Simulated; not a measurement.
# SrCoO3 (Pm-3m): from the first guess to the electronic structure, part 2 of 2

Aim: bring SrCoO3 (Pm-3m) to zero pressure, then compute its bands, density of states and charges.

DFT PBE, scalar-relativistic, plane waves, PAW. Earlier steps stand in the parts before.

### 4 Next volume: 11.249 Å³/atom

Input file input.yaml:

```yaml
crystal:
  lattice:
    - [3.8313986546, 0.0, 0.0]
    - [0.0, 3.8313986546, 0.0]
    - [0.0, 0.0, 3.8313986546]
  atoms:
    - { symbol: Sr, position: [0.0, 0.0, 0.0] }
    - { symbol: Co, position: [0.5, 0.5, 0.5], spin: 2.08 }
    - { symbol: O, position: [0.5, 0.5, 0.0] }
    - { symbol: O, position: [0.0, 0.5, 0.5] }
    - { symbol: O, position: [0.5, 0.0, 0.5] }
basis:
  ecutwfc: 420
  ecutrho_ratio: 4
kpoints:
  mp_grid: { grid: [8, 8, 8] }
hamiltonian:
  xc: pbe
scf:
  occupations: { method: gaussian, width: 0.05 }
output:
  forces: true
  stress: true
  eigenvalues: true
  populations: true
magnetization:
  spin_polarized: true
```

The run is started by

```console
dft run input.yaml --threads 2 --pin off --max-ram 5120MiB --backend cpu --events-out ev --progress --plain --runs-dir out
```

The log of the run:

```text
Warning: RAYON_NUM_THREADS=2 ignored (pool sized by the plan → 2); use --threads N
Engine: dft, x86_64-unknown-linux-gnu
Pseudopotentials: kind: paw
Pseudopotential: Sr, paw, valence charge 10, recommended cutoff 420 eV (normal), Sr.paw
Pseudopotential: Co, paw, valence charge 17, recommended cutoff 420 eV (normal), Co.paw
Pseudopotential: O, paw, valence charge 6, recommended cutoff 420 eV (normal), O.paw
Functional definition: PBE
  parameter kappa = 0.804
  parameter beta = 0.06672455060314922
  exchange = pbe_x(kappa = kappa, mu = beta*pi^2/3)
  correlation = pbe_c(beta = beta)
Crystal: 5 atoms, lattice volume = 56.243 Å³
Basis set: ecut = 420 eV, 1045 PW (Γ), exchange–correlation on 54×54×54 points (8 copies of the dense FFT grid, shifted against one another)
Bands: 29, of which v1, the nominal top of the filled ones, is band 23 counted from 1 (22 counted from 0)
Symmetry: 48 space group operations
Space group: Pm-3m (ITA 221), of the structure as read, at distance tolerance 3.8e-5 Å
Magnetic group: BNS 221.92 (UNI 1594), of the structure as read, at distance tolerance 3.8e-5 Å
k-points: 35 of 512
Non-local potential: Sr, projectors of the file, l = 0: 3, l = 1: 2, l = 2: 2
Non-local potential: Co, projectors of the file, l = 0: 3, l = 1: 2, l = 2: 3, l = 3: 1
Non-local potential: O, projectors of the file, l = 0: 2, l = 1: 2, l = 2: 1
PAW form: soft (Blöchl's): semilocal exchange-correlation on the pseudo side does not see the compensation charge
PAW one-centre angular grid: Sr, 110 points (default); XC on 64 Gauss nodes
PAW one-centre angular grid: Co, 590 points (default); XC on 64 Gauss nodes
PAW one-centre angular grid: O, 110 points (default); XC on 64 Gauss nodes
Initial density: superposition of atomic densities (chi_scale 0.1, normalization cell, long waves kept (reshape's long-wave potential 0.00 eV rms))
Starting moments: Σ|m| = 2.08 μB on 1 of 5 sites
Initial wavefunctions: pseudopotential atomic-orbital guess
Functional: x = pbe(κ = 0.804, μ = 0.2195149727645171), c = pbe(β = 0.06672455060314922)
SCF iter   1: F=—  HF=-10374.073570 eV  |F-HF|=—  |Δ(HF+E_count)|=         —  Δρ=4.68e-2 (↑4.39e-2 ↓4.68e-2)  dr2=2.05e0  dr2_m=4.86e-1  M=2.641 μB ∫|m|=2.660 μB  β_m=0.30  ethr=3.10e-3  ⟨swp⟩=7.4  Hψ=9963  notcnv=0
Mixer restart at iter 1: flushing history
preconditioner: auto → Kerker (q_TF=auto, 2.629 Å⁻¹)  [metal: Δε(μ)=0.029 eV  Ē_g=12.451 eV  σ=0.050 eV  W_gap=0.31  n_scr=18 (ndim 8)  ℏωp=29.3 eV  f_vac=0.000  D(μ)=1.27/eV (n_scr^D=6)]
spin=Collinear: Kerker preconditioning applied to the charge; magnetization (m = ρ↑ − ρ↓) channel mixes plain (no charge-response kernel on spin).
SCF iter   2: F=—  HF=-10373.886500 eV  |F-HF|=—  |Δ(HF+E_count)|=   1.87e-1  Δρ=3.28e-2 (↑3.05e-2 ↓3.28e-2)  dr2=1.19e0  dr2_m=2.32e-1  M=2.641 μB ∫|m|=2.661 μB  β_m=0.65  ethr=3.10e-3  ⟨swp⟩=2.1  Hψ=2924  notcnv=0  defer=111
SCF iter   3: F=—  HF=-10373.730758 eV  |F-HF|=—  |Δ(HF+E_count)|=   1.56e-1  Δρ=1.53e-2 (↑5.75e-3 ↓1.53e-2)  dr2=1.70e-1  dr2_m=2.48e-2  M=2.641 μB ∫|m|=2.675 μB  β_m=0.69  ethr=2.65e-3  ⟨swp⟩=2.9  Hψ=3808  notcnv=0  defer=111
SCF iter   4: F=—  HF=-10373.763115 eV  |F-HF|=—  |Δ(HF+E_count)|=         —  Δρ=7.31e-3 (↑7.31e-3 ↓4.44e-3)  dr2=3.58e-2  dr2_m=1.08e-2  M=2.644 μB ∫|m|=2.679 μB  β_m=0.69  ethr=3.78e-4  ⟨swp⟩=2.3  Hψ=3837  notcnv=0  defer=111
Mixer restart at iter 4: flushing history
SCF iter   5: F=—  HF=-10373.759054 eV  |F-HF|=—  |Δ(HF+E_count)|=   4.06e-3  Δρ=7.01e-3 (↑2.44e-3 ↓7.01e-3)  dr2=3.15e-2  dr2_m=5.62e-3  M=2.642 μB ∫|m|=2.677 μB  β_m=0.84  ethr=7.95e-5  ⟨swp⟩=2.0  Hψ=3629  notcnv=0  defer=111
SCF iter   6: F=—  HF=-10373.761526 eV  |F-HF|=—  |Δ(HF+E_count)|=   2.47e-3  Δρ=4.13e-3 (↑4.13e-3 ↓2.72e-3)  dr2=1.34e-2  dr2_m=3.29e-4  M=2.642 μB ∫|m|=2.679 μB  β_m=0.77  ethr=7.01e-5  ⟨swp⟩=2.0  Hψ=3972  notcnv=0  defer=111
SCF iter   7: F=—  HF=-10373.758585 eV  |F-HF|=—  |Δ(HF+E_count)|=   2.94e-3  Δρ=1.30e-3 (↑3.67e-4 ↓1.30e-3)  dr2=7.97e-4  dr2_m=1.57e-4  M=2.641 μB ∫|m|=2.679 μB  β_m=0.89  ethr=2.98e-5  ⟨swp⟩=2.3  Hψ=3676  notcnv=0  defer=111
SCF iter   8: F=—  HF=-10373.759168 eV  |F-HF|=—  |Δ(HF+E_count)|=   5.83e-4  Δρ=6.99e-4 (↑3.37e-4 ↓6.99e-4)  dr2=4.86e-4  dr2_m=1.99e-5  M=2.642 μB ∫|m|=2.679 μB  β_m=0.94  ethr=1.77e-6  ⟨swp⟩=2.1  Hψ=3307  notcnv=0  defer=111
SCF iter   9: F=—  HF=-10373.759123 eV  |F-HF|=—  |Δ(HF+E_count)|=   4.48e-5  Δρ=1.98e-4 (↑1.19e-4 ↓1.98e-4)  dr2=2.75e-5  dr2_m=1.40e-6  M=2.642 μB ∫|m|=2.679 μB  β_m=0.89  ethr=1.08e-6  ⟨swp⟩=2.2  Hψ=2876  notcnv=0  defer=111
SCF iter  10: F=—  HF=-10373.759332 eV  |F-HF|=—  |Δ(HF+E_count)|=   2.09e-4  Δρ=3.23e-5 (↑2.72e-5 ↓3.23e-5)  dr2=1.04e-6  dr2_m=2.95e-8  M=2.642 μB ∫|m|=2.679 μB  β_m=0.94  ethr=6.10e-8  ⟨swp⟩=2.0  Hψ=3241  notcnv=0  defer=111
SCF iter  11: F=—  HF=-10373.759332 eV  |F-HF|=—  |Δ(HF+E_count)|=   3.60e-7  Δρ=6.90e-6 (↑3.16e-6 ↓6.90e-6)  dr2=3.72e-8  dr2_m=4.39e-9  M=2.642 μB ∫|m|=2.679 μB  β_m=0.97  ethr=2.30e-9  ⟨swp⟩=2.0  Hψ=3525  notcnv=0  defer=111
SCF iter  12: F=-10373.759332 eV  HF=-10373.759332 eV  |F-HF|=1.05e-9  |Δ(HF+E_count)|=   1.32e-8  Δρ=1.06e-6 (↑1.06e-6 ↓8.62e-7)  dr2=1.41e-9  dr2_m=7.22e-11  M=2.642 μB ∫|m|=2.679 μB  ethr=8.26e-11  ⟨swp⟩=8.8  Hψ=8585  notcnv=0
SCF 1 converged in 12 iterations: F = -10373.759332 eV  dr2 = 1.41e-9
SCF converged after 12 iterations
Magnetization: 2.6416 μB (23.8208 up, 21.1792 down)
Absolute magnetization: 2.6799 μB (∫|ρ↑−ρ↓|, with the PAW one-centre terms)
Spin contamination: 0.0345 ħ² per cell (⟨S²⟩ above its minimum at these occupations)
Per-site moments (μB) at R_I (Å): [(0.009630851186644846, 1.1175482876648783), (1.8868999277839238, 0.79022597251125), (0.18174461482915027, 0.79022597251125), (0.18174461482915086, 0.79022597251125), (0.18174461482915044, 0.79022597251125)]
Free energy (F): -10373.759332 eV
Harris-Foulkes:  -10373.759332 eV  (|F-HF|=1.05e-9)
Internal energy: -10373.757849 eV  (E = F + TS)
E sigma→0 (E₀):  -10373.758591 eV
Entropy (-TS):   -0.001483 eV (-0.297 meV/atom)
Fermi energy:    10.579790 eV
--- Per-component energies (eV) ---
  E_band       = -402.465966
  E_kinetic    = 1217.018613
  E_local      = -5361.711925  (includes V_loc(G=0)·N_el)
  E_nonlocal   = 793.906907
  E_hartree    = 2108.432798
  E_xc         = -553.708165
  E_vxc        = -649.794199  (∫ρ·V_xc dr)
  E_paw        = -4674.610213  (= ΣΔE_a)
  E_vpaw       = -618.760357  (= ΣTr[D̂ρ^β])
  E_aug_tail   = 0.007269  (compensation charges beyond the density's cutoff)
  E_ewald      = -3903.093134
  E_smearing   = -0.001483  (= −TS)
  E_closure    = -0.000000  (closes the sum)
  Σ components = -10373.759332   (vs F -10373.759332, Δ=0.00e0)
--- Forces (eV/Å), atoms counted from 1 ---
  atom   1  Sr     0.00000000     0.00000000     0.00000000
  atom   2  Co     0.00000000    -0.00000000    -0.00000000
  atom   3  O      0.00000000     0.00000000     0.00000000
  atom   4  O      0.00000000     0.00000000     0.00000000
  atom   5  O      0.00000000    -0.00000000     0.00000000
  max |Σ_I F_I| component: 6.19e-29 eV/Å
--- Stress (GPa, compression-positive) ---
        0.000289      -0.000000      -0.000000
       -0.000000       0.000289       0.000000
        0.000000       0.000000       0.000289
  P = ⅓ Tr σ = 0.0003 GPa (0.003 kbar)
--- Band table (eV; the first three rows and the last of 70) ---
  k-point 0 ↑: bands = ["-87.0730", "-50.2667", "-50.2667", "-50.2667", "-22.1542", "-8.0784", "-6.5178", "-6.5178", "-4.1658", "-4.1658", "-4.1658", "6.0941", "6.0941", "6.0941", "7.1448", "7.1448", "7.1448", "8.2271", "8.2271", "8.7745", "8.7745", "8.7745", "9.5160", "9.5160", "9.5160", "15.9209", "15.9209", "16.8985", "18.5897"]
  k-point 1 ↑: bands = ["-87.0730", "-50.2668", "-50.2667", "-50.2667", "-22.1495", "-8.0686", "-6.5851", "-6.5116", "-4.1550", "-4.1550", "-4.0684", "5.6900", "6.0805", "6.0805", "7.0110", "7.0110", "7.1480", "8.1939", "8.2267", "8.6405", "8.8528", "8.8528", "9.5183", "9.5183", "9.7354", "16.1886", "16.1970", "17.2671", "18.6172"]
  k-point 2 ↑: bands = ["-87.0730", "-50.2671", "-50.2667", "-50.2667", "-22.1383", "-8.0598", "-6.7027", "-6.4963", "-4.1288", "-4.1288", "-3.8624", "4.9602", "6.0612", "6.0612", "6.7180", "6.7180", "7.1558", "7.9116", "8.2224", "8.3518", "8.9651", "8.9651", "9.5710", "9.5710", "10.2514", "16.8616", "16.8967", "18.2509", "18.6864"]
  k-point 34 ↓: bands = ["-84.6477", "-47.9045", "-47.9045", "-47.9045", "-22.0623", "-6.4176", "-6.4176", "-6.4176", "-4.4598", "-4.4598", "-4.4598", "3.7148", "5.3976", "5.3976", "6.3155", "6.3155", "6.3155", "10.3767", "10.3767", "10.3767", "11.1316", "11.1316", "11.1316", "14.3521", "14.3521", "17.5953", "17.5953", "17.5953", "20.4985"]
--- Löwdin populations: 5 sites ---
  site symbol       q [e]    m [muB]
     0     Sr      8.2897     0.0095
     1     Co     15.6992     1.8579
     2      O      6.8864     0.2547
     3      O      6.8864     0.2547
     4      O      6.8864     0.2547
  spilling = 0.007821 (of n_electrons = 45.000000)
```

Run time: 11 s. Hardware: 2 threads of Intel Xeon at 2.50GHz (Skylake/Cascade Lake), shared host; peak memory 0.44 GiB.

In short: volume 11.249 Å³/atom, pressure 0.00 GPa, metallic, moments in the atoms' spheres Co 1.89; O 0.18 μB.

### 5 The volume search in one table

| step | level | mesh | relaxed | volume (Å³/atom) | pressure (GPa) |
| --- | --- | --- | --- | --- | --- |
| 2 | PBE | 8×8×8 | nothing | 11.227 | 0.31 |
| 3 | PBE | 8×8×8 | nothing | 11.272 | -0.32 |
| 4 | PBE | 8×8×8 | nothing | 11.249 | 0.00 |

### 6 The electronic structure

input.yaml, as its differences from that of step 4:

```diff
@@ -16,2 +16,7 @@
   mp_grid: { grid: [8, 8, 8] }
+  band_path:
+    path:
+      - [[0.0, 0.0, 0.0], [0.0, 0.5, 0.0], [0.5, 0.5, 0.0], [0.0, 0.0, 0.0], [0.5, 0.5, 0.5], [0.0, 0.5, 0.0]]
+      - [[0.5, 0.5, 0.5], [0.5, 0.5, 0.0]]
+    npoints: 14
 hamiltonian:
@@ -20,2 +25,4 @@
   occupations: { method: gaussian, width: 0.05 }
+  lower_state_search: "off"
+  n_extra_bands: 18
 output:
@@ -25,3 +32,11 @@
   populations: true
+  dos: { projected: true, de: 0.02, nscf_kmesh: { grid: [12, 12, 12] } }
+  bader: true
 magnetization:
   spin_polarized: true
+checkpoint:
+  read: start.run
+  write: ck
+  compress: false
+  write_wavefunctions: false
+  write_every: 100000
```

It reads its starting density from start.run, saved by an earlier run on this cell.

The run is started by

```console
dft run input.yaml --threads 2 --pin off --max-ram 5120MiB --backend cpu --events-out ev --progress --plain --runs-dir out
```

The log of the run:

```text
Warning: RAYON_NUM_THREADS=2 ignored (pool sized by the plan → 2); use --threads N
scf.n_extra_bands = 18 over 23 filled bands (N_el = 45.0): the run solves 41 bands
[... 10 set-up lines as earlier in the session ...]
Crystal: 5 atoms, lattice volume = 56.243 Å³
Basis set: ecut = 420 eV, 1045 PW (Γ), exchange–correlation on 54×54×54 points (8 copies of the dense FFT grid, shifted against one another)
Bands: 41, of which v1, the nominal top of the filled ones, is band 23 counted from 1 (22 counted from 0)
[... 2 set-up lines as earlier in the session ...]
Magnetic group: BNS 221.92 (UNI 1594), of the structure as read, at distance tolerance 3.8e-5 Å
k-points: 35 of 512
[... 7 set-up lines as earlier in the session ...]
Initial density: read from a saved state, or passed on in memory by an earlier SCF of this step, an earlier step, the calling program or the single point that the run made first
Stability of the state it starts from, as read at its close in the collinear treatment: not read negative (Ritz values of 1 − χ₀K, real part plus size of imaginary part, from 0.75 to 0.87, by its mixing steps under the symmetry group of the SCF that read it); its run was given moments
Starting moments: Σ|m| = 2.08 μB on 1 of 5 sites; this step starts from the density that it was given
[... 2 set-up lines as earlier in the session ...]
iter 1 solved again at ethr=1.12e-5 eV; its pass at ethr=3.10e-3 eV (dr2=5.03e-3 eV) is discarded
SCF iter   1: F=—  HF=-10373.759314 eV  |F-HF|=—  |Δ(HF+E_count)|=         —  Δρ=4.90e-6 (↑2.36e-6 ↓4.90e-6)  dr2=1.07e-8  dr2_m=3.52e-9  M=2.642 μB ∫|m|=2.679 μB  β_m=0.30  ethr=1.12e-5  ⟨swp⟩=4.3  Hψ=20736  notcnv=0
eigensolver tolerance schedule: the retry pair's looser diagonalisation over-reported the residual by 470131.27 of it (diagonalisation noise at an unbounded share of the residual, at the tolerance the schedule requests for it); recorded, not acted on — ethr = c·dr2/N_el stays at c = 1.0e-1
preconditioner: auto → Kerker (q_TF=auto, 2.629 Å⁻¹)  [metal: Δε(μ)=0.024 eV  Ē_g=19.599 eV  σ=0.050 eV  W_gap=0.26  n_scr=18 (ndim 8)  ℏωp=29.3 eV  f_vac=0.001  D(μ)=1.19/eV (n_scr^D=6)]
spin=Collinear: Kerker preconditioning applied to the charge; magnetization (m = ρ↑ − ρ↓) channel mixes plain (no charge-response kernel on spin).
SCF iter   2: F=—  HF=-10373.759332 eV  |F-HF|=—  |Δ(HF+E_count)|=   1.79e-5  Δρ=4.01e-6 (↑1.85e-6 ↓4.01e-6)  dr2=1.21e-8  dr2_m=8.30e-10  M=2.642 μB ∫|m|=2.679 μB  β_m=0.24  ethr=2.38e-11  ⟨swp⟩=10.4  Hψ=17416  notcnv=0
SCF iter   3: F=-10373.759332 eV  HF=-10373.759332 eV  |F-HF|=1.33e-10  |Δ(HF+E_count)|=  7.15e-10  Δρ=1.33e-6 (↑9.83e-7 ↓1.33e-6)  dr2=1.76e-9  dr2_m=9.30e-11  M=2.642 μB ∫|m|=2.679 μB  ethr=2.38e-11  ⟨swp⟩=1.8  Hψ=6728  notcnv=0
SCF 1 converged in 3 iterations: F = -10373.759332 eV  dr2 = 1.76e-9
NSCF: frozen V_eff on 86 k-points
NSCF: frozen V_eff on 84 k-points
SCF converged after 3 iterations
Magnetization: 2.6416 μB (23.8208 up, 21.1792 down)
Absolute magnetization: 2.6799 μB (∫|ρ↑−ρ↓|, with the PAW one-centre terms)
Spin contamination: 0.0345 ħ² per cell (⟨S²⟩ above its minimum at these occupations)
Per-site moments (μB) at R_I (Å): [(0.009630755077645228, 1.1175482876648783), (1.886899782263281, 0.79022597251125), (0.1817446709020848, 0.79022597251125), (0.18174467090208496, 0.79022597251125), (0.1817446709020843, 0.79022597251125)]
Free energy (F): -10373.759332 eV
Harris-Foulkes:  -10373.759332 eV  (|F-HF|=1.33e-10)
Internal energy: -10373.757849 eV  (E = F + TS)
E sigma→0 (E₀):  -10373.758591 eV
Entropy (-TS):   -0.001483 eV (-0.297 meV/atom)
Fermi energy:    10.579792 eV
--- Per-component energies (eV) ---
  E_band       = -402.466028
  E_kinetic    = 1217.018735
  E_local      = -5361.711348  (includes V_loc(G=0)·N_el)
  E_nonlocal   = 793.906765
  E_hartree    = 2108.432162
  E_xc         = -553.708209
  E_vxc        = -649.794252  (∫ρ·V_xc dr)
  E_paw        = -4674.610089  (= ΣΔE_a)
  E_vpaw       = -618.760160  (= ΣTr[D̂ρ^β])
  E_aug_tail   = 0.007269  (compensation charges beyond the density's cutoff)
  E_ewald      = -3903.093134
  E_smearing   = -0.001483  (= −TS)
  E_closure    = -0.000000  (closes the sum)
  Σ components = -10373.759332   (vs F -10373.759332, Δ=0.00e0)
--- Forces (eV/Å), atoms counted from 1 ---
  atom   1  Sr     0.00000000    -0.00000000    -0.00000000
  atom   2  Co    -0.00000000     0.00000000     0.00000000
  atom   3  O      0.00000000     0.00000000    -0.00000000
  atom   4  O      0.00000000    -0.00000000     0.00000000
  atom   5  O      0.00000000    -0.00000000     0.00000000
  max |Σ_I F_I| component: 1.48e-28 eV/Å
--- Stress (GPa, compression-positive) ---
        0.000274       0.000000       0.000000
       -0.000000       0.000274       0.000000
        0.000000       0.000000       0.000274
  P = ⅓ Tr σ = 0.0003 GPa (0.003 kbar)
--- Band table (eV; the first three rows and the last of 70) ---
  k-point 0 ↑: bands = ["-87.0730", "-50.2667", "-50.2667", "-50.2667", "-22.1542", "-8.0784", "-6.5178", "-6.5178", "-4.1658", "-4.1658", "-4.1658", "6.0941", "6.0941", "6.0941", "7.1448", "7.1448", "7.1448", "8.2271", "8.2271", "8.7745", "8.7745", "8.7745", "9.5160", "9.5160", "9.5160", "15.9209", "15.9209", "16.8984", "18.5897", "18.5897", "18.5897", "20.9444", "27.3432", "27.3432", "27.3432", "30.0281", "30.0281", "30.0281", "32.1389", "32.1389", "32.4406"]
  k-point 1 ↑: bands = ["-87.0730", "-50.2668", "-50.2667", "-50.2667", "-22.1496", "-8.0686", "-6.5851", "-6.5116", "-4.1551", "-4.1551", "-4.0684", "5.6900", "6.0805", "6.0805", "7.0110", "7.0110", "7.1480", "8.1939", "8.2267", "8.6405", "8.8528", "8.8528", "9.5183", "9.5183", "9.7354", "16.1886", "16.1969", "17.2671", "18.6172", "18.8084", "18.8084", "21.1930", "27.1168", "27.3049", "27.3049", "29.1564", "29.7791", "29.7791", "30.8240", "31.9995", "33.2120"]
  k-point 2 ↑: bands = ["-87.0730", "-50.2671", "-50.2667", "-50.2667", "-22.1383", "-8.0598", "-6.7027", "-6.4963", "-4.1288", "-4.1288", "-3.8625", "4.9602", "6.0612", "6.0612", "6.7180", "6.7180", "7.1558", "7.9116", "8.2224", "8.3518", "8.9651", "8.9651", "9.5710", "9.5710", "10.2514", "16.8616", "16.8967", "18.2509", "18.6864", "19.3525", "19.3525", "21.8450", "26.2835", "27.2101", "27.2101", "27.9868", "28.7785", "29.2371", "29.2371", "31.3984", "32.9323"]
  k-point 34 ↓: bands = ["-84.6477", "-47.9045", "-47.9045", "-47.9045", "-22.0623", "-6.4176", "-6.4176", "-6.4176", "-4.4598", "-4.4598", "-4.4598", "3.7148", "5.3976", "5.3976", "6.3155", "6.3155", "6.3155", "10.3767", "10.3767", "10.3767", "11.1316", "11.1316", "11.1316", "14.3521", "14.3521", "17.5953", "17.5953", "17.5953", "20.4985", "20.4985", "21.4416", "25.3560", "25.3560", "25.3560", "25.9454", "26.1343", "26.1343", "26.1343", "31.1471", "31.1471", "31.1471"]
--- Löwdin populations: 5 sites ---
  site symbol       q [e]    m [muB]
     0     Sr      8.2897     0.0095
     1     Co     15.6992     1.8579
     2      O      6.8864     0.2547
     3      O      6.8864     0.2547
     4      O      6.8864     0.2547
  spilling = 0.007821 (of n_electrons = 45.000000)
--- Bader charges: 5 sites ---
  site symbol  charge [e]  shift [e]    m [muB]
     0     Sr      1.5999     0.0000     0.0174
     1     Co      1.5676     0.0037     1.9823
     2      O     -1.0559     0.0012     0.2140
     3      O     -1.0559     0.0012     0.2140
     4      O     -1.0559     0.0012     0.2140
  estimated error of the sums over rays = 3.6e-4 e
```

Run time: 69 s. Hardware: 2 threads of Intel Xeon at 2.50GHz (Skylake/Cascade Lake), shared host; peak memory 0.53 GiB.

In short: volume 11.249 Å³/atom, pressure 0.00 GPa, metallic, moments in the atoms' spheres Co 1.89; O 0.18 μB.

From the band file, the three levels under and over the Fermi level at the path's corners (eV, zero at the Fermi level):

| point | filled | empty |
| --- | --- | --- |
| Γ ↑ | -1.06 -1.06 -1.06 | 5.34 5.34 6.32 |
| X ↑ | -1.58 -0.85 -0.85 | 0.26 |
| M ↑ | -1.14 -1.14 -0.73 | 2.45 |
| R ↑ | -0.64 -0.64 -0.64 | 2.46 2.46 6.96 |
| Γ ↓ | -0.75 -0.23 -0.23 | 5.42 5.42 6.49 |
| X ↓ | -1.27 -1.27 -0.23 | 0.44 0.44 1.80 |
| M ↓ | -1.81 -1.81 -0.29 | 0.27 0.29 0.29 |
| R ↓ | -0.20 -0.20 -0.20 | 0.55 0.55 0.55 |


Bands that cross the Fermi level on the path (counted from 0), with the number of crossings: 23 ↑: 3, 24 ↑: 3, 20 ↓: 4, 21 ↓: 4, 22 ↓: 3, 23 ↓: 3, 24 ↓: 3.

The density of states, summed over windows 1 eV wide (Fermi level at zero):

| from | to | up | down | O 2p | Co 3d |
| --- | --- | --- | --- | --- | --- |
| -7 | -6 | 0.97 | 0.26 | 0.72 | 0.38 |
| -6 | -5 | 1.73 | 0.97 | 1.55 | 0.99 |
| -5 | -4 | 2.54 | 2.46 | 3.05 | 1.75 |
| -4 | -3 | 0.77 | 1.52 | 1.18 | 1.03 |
| -3 | -2 | 1.58 | 0.87 | 1.72 | 0.58 |
| -2 | -1 | 3.85 | 2.19 | 4.48 | 1.32 |
| -1 | 0 | 1.34 | 1.83 | 2.15 | 0.94 |
| 0 | 1 | 0.51 | 2.50 | 1.11 | 1.78 |
| 1 | 2 | 0.50 | 0.49 | 0.46 | 0.47 |
| 2 | 3 | 0.21 | 0.54 | 0.36 | 0.36 |
| 3 | 4 | 0.00 | 0.37 | 0.18 | 0.18 |
| 4 | 5 | 0.00 | 0.00 | 0.00 | 0.00 |
| 5 | 6 | 0.06 | 0.05 | 0.00 | 0.00 |

The projection uses the shells of the potentials' files: it has no valence p orbitals on Co, so such weight is missing from the shares.

Spin moments on the atoms, as numbers (put along z; the direction is arbitrary without spin–orbit coupling):

| atom | x (μB) | y (μB) | z (μB) |
| --- | --- | --- | --- |
| Co2 | 0.00 | 0.00 | 1.89 |
| O3 | 0.00 | 0.00 | 0.18 |
| O4 | 0.00 | 0.00 | 0.18 |
| O5 | 0.00 | 0.00 | 0.18 |

### 7 What came out

This closing draws on all 2 parts.

```
                 quantity                                                                      value
              space group                                                            Pm-3m (No. 221)
        conventional cell  a = 3.831 Å, b = 3.831 Å, c = 3.831 Å, α = 90.00°, β = 90.00°, γ = 90.00°
                   volume                                                             11.249 Å³/atom
                 pressure                                                                   0.00 GPa
                      gap                                                               none (metal)
states at the Fermi level                                                    about 3 per eV per cell
  spin moments in spheres                                                         Co 1.89; O 0.18 μB
            Bader charges                                              Sr +1.60; Co +1.57; O -1.06 e
```

In words: Only this one magnetic order is considered here. Bands cross the Fermi level, so it is a metal at this level; the largest share of the states at the Fermi level is Co 3d (61 % of the projected weight, then O 2p with 37 %). Sr gives up the most charge, +1.60 e by Bader's partition. Measured lattice constant a of SrCoO3: 3.836 Å (quoted in “Control of Oxygen Vacancy Ordering in Brownmillerite Thin Films via Ionic Liquid Gating”, 2022, pmc:9047007). This calculation gives 3.831 Å (-0.1 %). The calculation is for 0 K without zero-point motion.
